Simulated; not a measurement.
# AlN: a two-dimensional strain map, part 2 of 3

The task, for AlN: map the energy over biaxial and axial strain.

DFT PBE, scalar-relativistic, plane waves, PAW.

### 15 At p = -0.015, q = 0.000

Contents of input.yaml:

```yaml
crystal:
  lattice:
    - [3.0643371193, 0.0, 0.0]
    - [-1.5321685597, 2.6537937911, 0.0]
    - [0.0, 0.0, 4.978]
  atoms:
    - { symbol: Al, position: [0.3333333333, 0.6666666667, 0.0] }
    - { symbol: Al, position: [0.6666666667, 0.3333333333, 0.5] }
    - { symbol: "N", position: [0.3333333333, 0.6666666667, 0.385] }
    - { symbol: "N", position: [0.6666666667, 0.3333333333, 0.885] }
basis:
  ecutwfc: 420
kpoints:
  mp_grid: { grid: [12, 12, 6] }
hamiltonian:
  xc: pbe
scf:
  occupations: { method: gaussian, width: 0.05 }
output:
  forces: true
  stress: true
  eigenvalues: true
```

Started as:

```bash
dft run input.yaml --threads 1 --pin off --max-ram 2560MiB --backend cpu --events-out ev --progress --plain --runs-dir out
```

What it wrote (excerpt; [...] marks lines left out):

```text
[...]
SCF converged after 6 iterations
Free energy (F): -1848.422692 eV
[...]
E sigma→0 (E₀):  -1848.422692 eV
Fermi energy:    9.719296 eV
[...]
--- Forces (eV/Å), atoms counted from 1 ---
  atom   1  Al     0.00000000    -0.00000000     0.36950139
  atom   2  Al    -0.00000000     0.00000000     0.36950139
  atom   3  N     -0.00000000     0.00000000    -0.36952258
  atom   4  N     -0.00000000    -0.00000000    -0.36952258
[...]
--- Stress (GPa, compression-positive) ---
       14.089654       0.000000       0.000000
        0.000000      14.089654       0.000000
        0.000000       0.000000       5.026657
  P = ⅓ Tr σ = 11.0687 GPa (110.687 kbar)
--- Band table (eV; the first three rows and the last of 76) ---
  k-point 0: bands = ["-7.8759", "-5.7037", "1.3424", "6.6447", "6.6447", "7.2591", "7.2591", "7.4907", "11.9479", "14.5834", "18.3206", "19.0092"]
[...]
```

Wall time 3.6 s (1 thread of Arm Neoverse V2, shared host); peak memory 0.31 GiB.

### 16 Point p = -0.015, q = 0.030

input.yaml, as its differences from that of step 15:

```diff
@@ -4,3 +4,3 @@
     - [-1.5321685597, 2.6537937911, 0.0]
-    - [0.0, 0.0, 4.978]
+    - [0.0, 0.0, 5.12734]
   atoms:
```

Started as:

```bash
dft run input.yaml --threads 1 --pin off --max-ram 2560MiB --backend cpu --events-out ev --progress --plain --runs-dir out
```

What it wrote (excerpt; [...] marks lines left out):

```text
[...]
SCF converged after 6 iterations
Free energy (F): -1848.412720 eV
[...]
E sigma→0 (E₀):  -1848.412720 eV
Fermi energy:    9.180260 eV
[...]
--- Forces (eV/Å), atoms counted from 1 ---
  atom   1  Al    -0.00000000    -0.00000000     0.59737379
  atom   2  Al     0.00000000     0.00000000     0.59737379
  atom   3  N      0.00000000     0.00000000    -0.59738839
  atom   4  N      0.00000000    -0.00000000    -0.59738839
[...]
--- Stress (GPa, compression-positive) ---
       11.708217       0.000000      -0.000000
        0.000000      11.708217      -0.000000
       -0.000000      -0.000000      -7.209199
  P = ⅓ Tr σ = 5.4024 GPa (54.024 kbar)
--- Band table (eV; the first three rows and the last of 76) ---
  k-point 0: bands = ["-8.0206", "-6.0670", "1.0880", "6.4458", "6.4458", "6.9776", "6.9776", "7.0616", "11.2989", "14.2865", "17.6003", "18.7536"]
[...]
```

Wall time 3.7 s (1 thread of Arm Neoverse V2, shared host); peak memory 0.31 GiB.

### 17 Point p = 0.000, q = -0.015

input.yaml, as its differences from that of step 16:

```diff
@@ -2,5 +2,5 @@
   lattice:
-    - [3.0643371193, 0.0, 0.0]
-    - [-1.5321685597, 2.6537937911, 0.0]
-    - [0.0, 0.0, 5.12734]
+    - [3.1110021516, 0.0, 0.0]
+    - [-1.5555010758, 2.6942068945, 0.0]
+    - [0.0, 0.0, 4.90333]
   atoms:
```

Started as:

```bash
dft run input.yaml --threads 1 --pin off --max-ram 2560MiB --backend cpu --events-out ev --progress --plain --runs-dir out
```

What it wrote (excerpt; [...] marks lines left out):

```text
Warning: RAYON_NUM_THREADS=1 ignored (pool sized by the plan → 1); use --threads N
[...]
[... 4 set-up lines as earlier in the session ...]
[...]
Crystal: 4 atoms, lattice volume = 41.098 Å³
[...]
  atom   3  N     -0.00000000     0.00000000     0.01442651
  atom   4  N      0.00000000    -0.00000000     0.01442651
[...]
--- Stress (GPa, compression-positive) ---
        5.800697      -0.000000      -0.000000
       -0.000000       5.800697      -0.000000
       -0.000000      -0.000000       9.722998
  P = ⅓ Tr σ = 7.1081 GPa (71.081 kbar)
--- Band table (eV; the first three rows and the last of 76) ---
  k-point 0: bands = ["-7.9476", "-5.6881", "1.3309", "6.3731", "6.3731", "7.0705", "7.0705", "7.4312", "11.6789", "13.9941", "18.1860", "18.4496"]
[...]
```

It took 3.6 s on 1 thread of Arm Neoverse V2, shared host; peak memory 0.31 GiB.

### 18 At p = 0.000, q = 0.015

input.yaml, as its differences from that of step 17:

```diff
@@ -4,3 +4,3 @@
     - [-1.5555010758, 2.6942068945, 0.0]
-    - [0.0, 0.0, 4.90333]
+    - [0.0, 0.0, 5.05267]
   atoms:
@@ -22 +22,5 @@
   eigenvalues: true
+  write_density: true
+  write_potential: true
+  elf: true
+  volumetric_format: npy
```

Started as:

```bash
dft run input.yaml --threads 1 --pin off --max-ram 2560MiB --backend cpu --events-out ev --progress --plain --runs-dir out
```

What it wrote (excerpt; [...] marks lines left out):

```text
Warning: RAYON_NUM_THREADS=1 ignored (pool sized by the plan → 1); use --threads N
[...]
[... 4 set-up lines as earlier in the session ...]
[...]
Crystal: 4 atoms, lattice volume = 42.350 Å³
[...]
  atom   3  N     -0.00000000     0.00000000    -0.32380482
  atom   4  N      0.00000000    -0.00000000    -0.32380482
[...]
--- Stress (GPa, compression-positive) ---
        3.632550       0.000000      -0.000000
        0.000000       3.632550      -0.000000
       -0.000000      -0.000000      -3.352026
  P = ⅓ Tr σ = 1.3044 GPa (13.044 kbar)
--- Band table (eV; the first three rows and the last of 76) ---
  k-point 0: bands = ["-8.0883", "-6.0528", "1.0679", "6.1784", "6.1784", "6.7835", "6.7835", "7.0116", "11.0675", "13.6928", "17.4688", "18.1886"]
[...]
```

It took 4.7 s on 1 thread of Arm Neoverse V2, shared host; peak memory 0.32 GiB.

Density in a lattice plane of the grid's cell (edges 3.11 and 5.05 Å, at 0.333 of the third edge), which holds Al and N.

Values in e/Å³, 12 rows by 8 columns:
```
0.43 0.19 0.23 0.61 2.03 3.57 3.37 1.35
0.34 0.15 0.18 0.50 1.72 3.32 3.00 1.13
0.19 0.09 0.11 0.27 0.71 1.35 1.17 0.52
0.13 0.08 0.09 0.16 0.30 0.44 0.40 0.24
0.17 0.15 0.16 0.17 0.13 0.10 0.11 0.15
0.31 0.35 0.34 0.29 0.12 0.06 0.07 0.17
0.43 0.54 0.52 0.39 0.19 0.08 0.09 0.25
0.34 0.45 0.44 0.31 0.19 0.12 0.13 0.22
0.19 0.25 0.24 0.17 0.12 0.10 0.10 0.13
0.13 0.14 0.14 0.12 0.11 0.11 0.11 0.11
0.17 0.12 0.13 0.19 0.28 0.36 0.34 0.24
0.31 0.15 0.18 0.40 0.91 1.59 1.39 0.69
```
Columns run along the first of these edges and rows up along the second, over one cell in 8 and 12 even steps from the bottom left corner. Atoms in the plane (fractional): Al at (0.67, 0.50), N at (0.67, 0.89).

ELF in the same plane.

Values, 12 rows by 8 columns:
```
0.74 0.22 0.37 0.81 0.80 0.25 0.46 0.84
0.63 0.17 0.29 0.73 0.79 0.41 0.56 0.81
0.39 0.09 0.14 0.53 0.80 0.86 0.85 0.74
0.16 0.08 0.10 0.24 0.58 0.78 0.75 0.46
0.26 0.33 0.32 0.22 0.07 0.04 0.04 0.10
0.67 0.67 0.68 0.57 0.05 0.05 0.04 0.17
0.73 0.73 0.74 0.69 0.23 0.01 0.01 0.43
0.63 0.67 0.66 0.57 0.31 0.08 0.11 0.41
0.39 0.52 0.50 0.32 0.15 0.08 0.09 0.19
0.16 0.26 0.24 0.14 0.11 0.13 0.12 0.11
0.26 0.11 0.14 0.33 0.52 0.58 0.57 0.47
0.66 0.16 0.28 0.75 0.82 0.78 0.80 0.82
```
Columns run along the first of these edges and rows up along the second, over one cell in 8 and 12 even steps from the bottom left corner. Atoms in the plane (fractional): Al at (0.67, 0.50), N at (0.67, 0.89).

Both are smooth fields of the valence electrons: close to the nuclei they are not physical.

Maxima of ELF outside the ion cores: 0.89 on the N–Al line, 0.8 Å from N.

### 19 Point p = 0.015, q = -0.030

input.yaml, as its differences from that of step 18:

```diff
@@ -2,5 +2,5 @@
   lattice:
-    - [3.1110021516, 0.0, 0.0]
-    - [-1.5555010758, 2.6942068945, 0.0]
-    - [0.0, 0.0, 5.05267]
+    - [3.1576671839, 0.0, 0.0]
+    - [-1.5788335919, 2.7346199979, 0.0]
+    - [0.0, 0.0, 4.82866]
   atoms:
@@ -22,5 +22 @@
   eigenvalues: true
-  write_density: true
-  write_potential: true
-  elf: true
-  volumetric_format: npy
```

Started as:

```bash
dft run input.yaml --threads 1 --pin off --max-ram 2560MiB --backend cpu --events-out ev --progress --plain --runs-dir out
```

What it wrote (excerpt; [...] marks lines left out):

```text
Warning: RAYON_NUM_THREADS=1 ignored (pool sized by the plan → 1); use --threads N
[...]
[... 4 set-up lines as earlier in the session ...]
[...]
Crystal: 4 atoms, lattice volume = 41.696 Å³
[...]
  atom   3  N     -0.00000000     0.00000000     0.43450980
  atom   4  N      0.00000000    -0.00000000     0.43450980
[...]
--- Stress (GPa, compression-positive) ---
       -1.389696       0.000000      -0.000000
        0.000000      -1.389696       0.000000
       -0.000000       0.000000      14.777536
  P = ⅓ Tr σ = 3.9994 GPa (39.994 kbar)
--- Band table (eV; the first three rows and the last of 76) ---
  k-point 0: bands = ["-8.0187", "-5.6731", "1.3265", "6.1133", "6.1133", "6.8992", "6.8992", "7.3572", "11.3943", "13.4407", "17.9215", "17.9215"]
[...]
```

Run time: 3.2 s. Hardware: 1 thread of Arm Neoverse V2, shared host; peak memory 0.31 GiB.

### 20 Point p = 0.015, q = 0.000

input.yaml, as its differences from that of step 19:

```diff
@@ -4,3 +4,3 @@
     - [-1.5788335919, 2.7346199979, 0.0]
-    - [0.0, 0.0, 4.82866]
+    - [0.0, 0.0, 4.978]
   atoms:
```

Started as:

```bash
dft run input.yaml --threads 1 --pin off --max-ram 2560MiB --backend cpu --events-out ev --progress --plain --runs-dir out
```

What it wrote (excerpt; [...] marks lines left out):

```text
[...]
SCF converged after 6 iterations
Free energy (F): -1848.498549 eV
[...]
E sigma→0 (E₀):  -1848.498549 eV
Fermi energy:    8.880660 eV
[...]
--- Forces (eV/Å), atoms counted from 1 ---
  atom   1  Al    -0.00000000     0.00000000     0.02705808
  atom   2  Al     0.00000000    -0.00000000     0.02705808
  atom   3  N      0.00000000     0.00000000    -0.02707845
  atom   4  N     -0.00000000     0.00000000    -0.02707845
[...]
--- Stress (GPa, compression-positive) ---
       -3.398256      -0.000000       0.000000
       -0.000000      -3.398256      -0.000000
        0.000000       0.000000       0.797207
  P = ⅓ Tr σ = -1.9998 GPa (-19.998 kbar)
--- Band table (eV; the first three rows and the last of 76) ---
  k-point 0: bands = ["-8.1554", "-6.0386", "1.0548", "5.9229", "5.9229", "6.6075", "6.6075", "6.9503", "10.8110", "13.1326", "17.3452", "17.6545"]
[...]
```

Run time: 3.5 s. Hardware: 1 thread of Arm Neoverse V2, shared host; peak memory 0.32 GiB.

### 21 p = 0.015, q = 0.030

input.yaml, as its differences from that of step 20:

```diff
@@ -4,3 +4,3 @@
     - [-1.5788335919, 2.7346199979, 0.0]
-    - [0.0, 0.0, 4.978]
+    - [0.0, 0.0, 5.12734]
   atoms:
@@ -22 +22,5 @@
   eigenvalues: true
+  write_density: true
+  write_potential: true
+  elf: true
+  volumetric_format: npy
```

Started as:

```bash
dft run input.yaml --threads 1 --pin off --max-ram 2560MiB --backend cpu --events-out ev --progress --plain --runs-dir out
```

What it wrote (excerpt; [...] marks lines left out):

```text
[...]
SCF converged after 6 iterations
Free energy (F): -1848.458772 eV
[...]
E sigma→0 (E₀):  -1848.458772 eV
Fermi energy:    8.393128 eV
[...]
--- Forces (eV/Å), atoms counted from 1 ---
  atom   1  Al     0.00000000     0.00000000     0.28306382
  atom   2  Al    -0.00000000    -0.00000000     0.28306382
  atom   3  N     -0.00000000    -0.00000000    -0.28307450
  atom   4  N     -0.00000000     0.00000000    -0.28307450
[...]
--- Stress (GPa, compression-positive) ---
       -5.038861      -0.000000      -0.000000
       -0.000000      -5.038861       0.000000
       -0.000000       0.000000     -10.262435
  P = ⅓ Tr σ = -6.7801 GPa (-67.801 kbar)
--- Band table (eV; the first three rows and the last of 76) ---
  k-point 0: bands = ["-8.2890", "-6.3824", "0.8086", "5.7376", "5.7376", "6.3332", "6.3332", "6.5578", "10.2285", "12.8424", "16.6568", "17.4009"]
[...]
```

It took 4.5 s on 1 thread of Arm Neoverse V2, shared host; peak memory 0.32 GiB.

Density in a lattice plane of the grid's cell (edges 3.16 and 5.13 Å, at 0.333 of the third edge), which holds Al and N.

Ten even steps from ' ' (0.06 e/Å³) to '@' (3.57 e/Å³):
```
          ..::==**%%%%**--..
          ..::++@@@@@@##==::
          ..::++%%@@@@##==..
            ..--++##**==::..
              ..::----::..  
                ........    
                            
                            
                            
                            
  ........                  
  ........                  
  ........                  
                            
                            
                            
                            
                            
              ..........    
            ..::--====--....
```
Columns run along the first of these edges and rows up along the second, over one cell in 14 and 20 even steps from the bottom left corner. Atoms in the plane (fractional): Al at (0.67, 0.50), N at (0.67, 0.88).

ELF in the same plane.

Ten even steps from '0' (0.02) to '9' (0.86):
```
84226899756899
84226899512699
74125899623799
62114689888998
41012579999986
20001358999974
11001135788642
22222211111111
45555420000002
77777640000015
88888751000027
88888763000147
77777753100146
66766542101134
45554321000112
23443210000001
11221111111111
21111234455443
42113577888876
74125899999998
```
Columns run along the first of these edges and rows up along the second, over one cell in 14 and 20 even steps from the bottom left corner. Atoms in the plane (fractional): Al at (0.67, 0.50), N at (0.67, 0.88).

Both are smooth fields of the valence electrons: close to the nuclei they are not physical.

Maxima of ELF outside the ion cores: 0.89 on the N–Al line, 0.8 Å from N.

### 22 p = 0.030, q = -0.015

input.yaml, as its differences from that of step 21:

```diff
@@ -2,5 +2,5 @@
   lattice:
-    - [3.1576671839, 0.0, 0.0]
-    - [-1.5788335919, 2.7346199979, 0.0]
-    - [0.0, 0.0, 5.12734]
+    - [3.2043322161, 0.0, 0.0]
+    - [-1.6021661081, 2.7750331013, 0.0]
+    - [0.0, 0.0, 4.90333]
   atoms:
@@ -22,5 +22 @@
   eigenvalues: true
-  write_density: true
-  write_potential: true
-  elf: true
-  volumetric_format: npy
```

Started as:

```bash
dft run input.yaml --threads 1 --pin off --max-ram 2560MiB --backend cpu --events-out ev --progress --plain --runs-dir out
```

What it wrote (excerpt; [...] marks lines left out):

```text
[...]
SCF converged after 6 iterations
Free energy (F): -1848.434663 eV
[...]
E sigma→0 (E₀):  -1848.434663 eV
Fermi energy:    8.708321 eV
[...]
--- Forces (eV/Å), atoms counted from 1 ---
  atom   1  Al    -0.00000000    -0.00000000    -0.30298448
  atom   2  Al     0.00000000     0.00000000    -0.30298448
  atom   3  N     -0.00000000     0.00000000     0.30296429
  atom   4  N      0.00000000     0.00000000     0.30296429
[...]
--- Stress (GPa, compression-positive) ---
       -9.469808       0.000000      -0.000000
        0.000000      -9.469808      -0.000000
       -0.000000      -0.000000       5.241971
  P = ⅓ Tr σ = -4.5659 GPa (-45.659 kbar)
--- Band table (eV; the first three rows and the last of 76) ---
  k-point 0: bands = ["-8.2224", "-6.0257", "1.0488", "5.6766", "5.6766", "6.4467", "6.4467", "6.8758", "10.5408", "12.6058", "17.1499", "17.1499"]
[...]
```

Wall time 3.2 s (1 thread of Arm Neoverse V2, shared host); peak memory 0.32 GiB.

(Continued in part 3 of 3.)
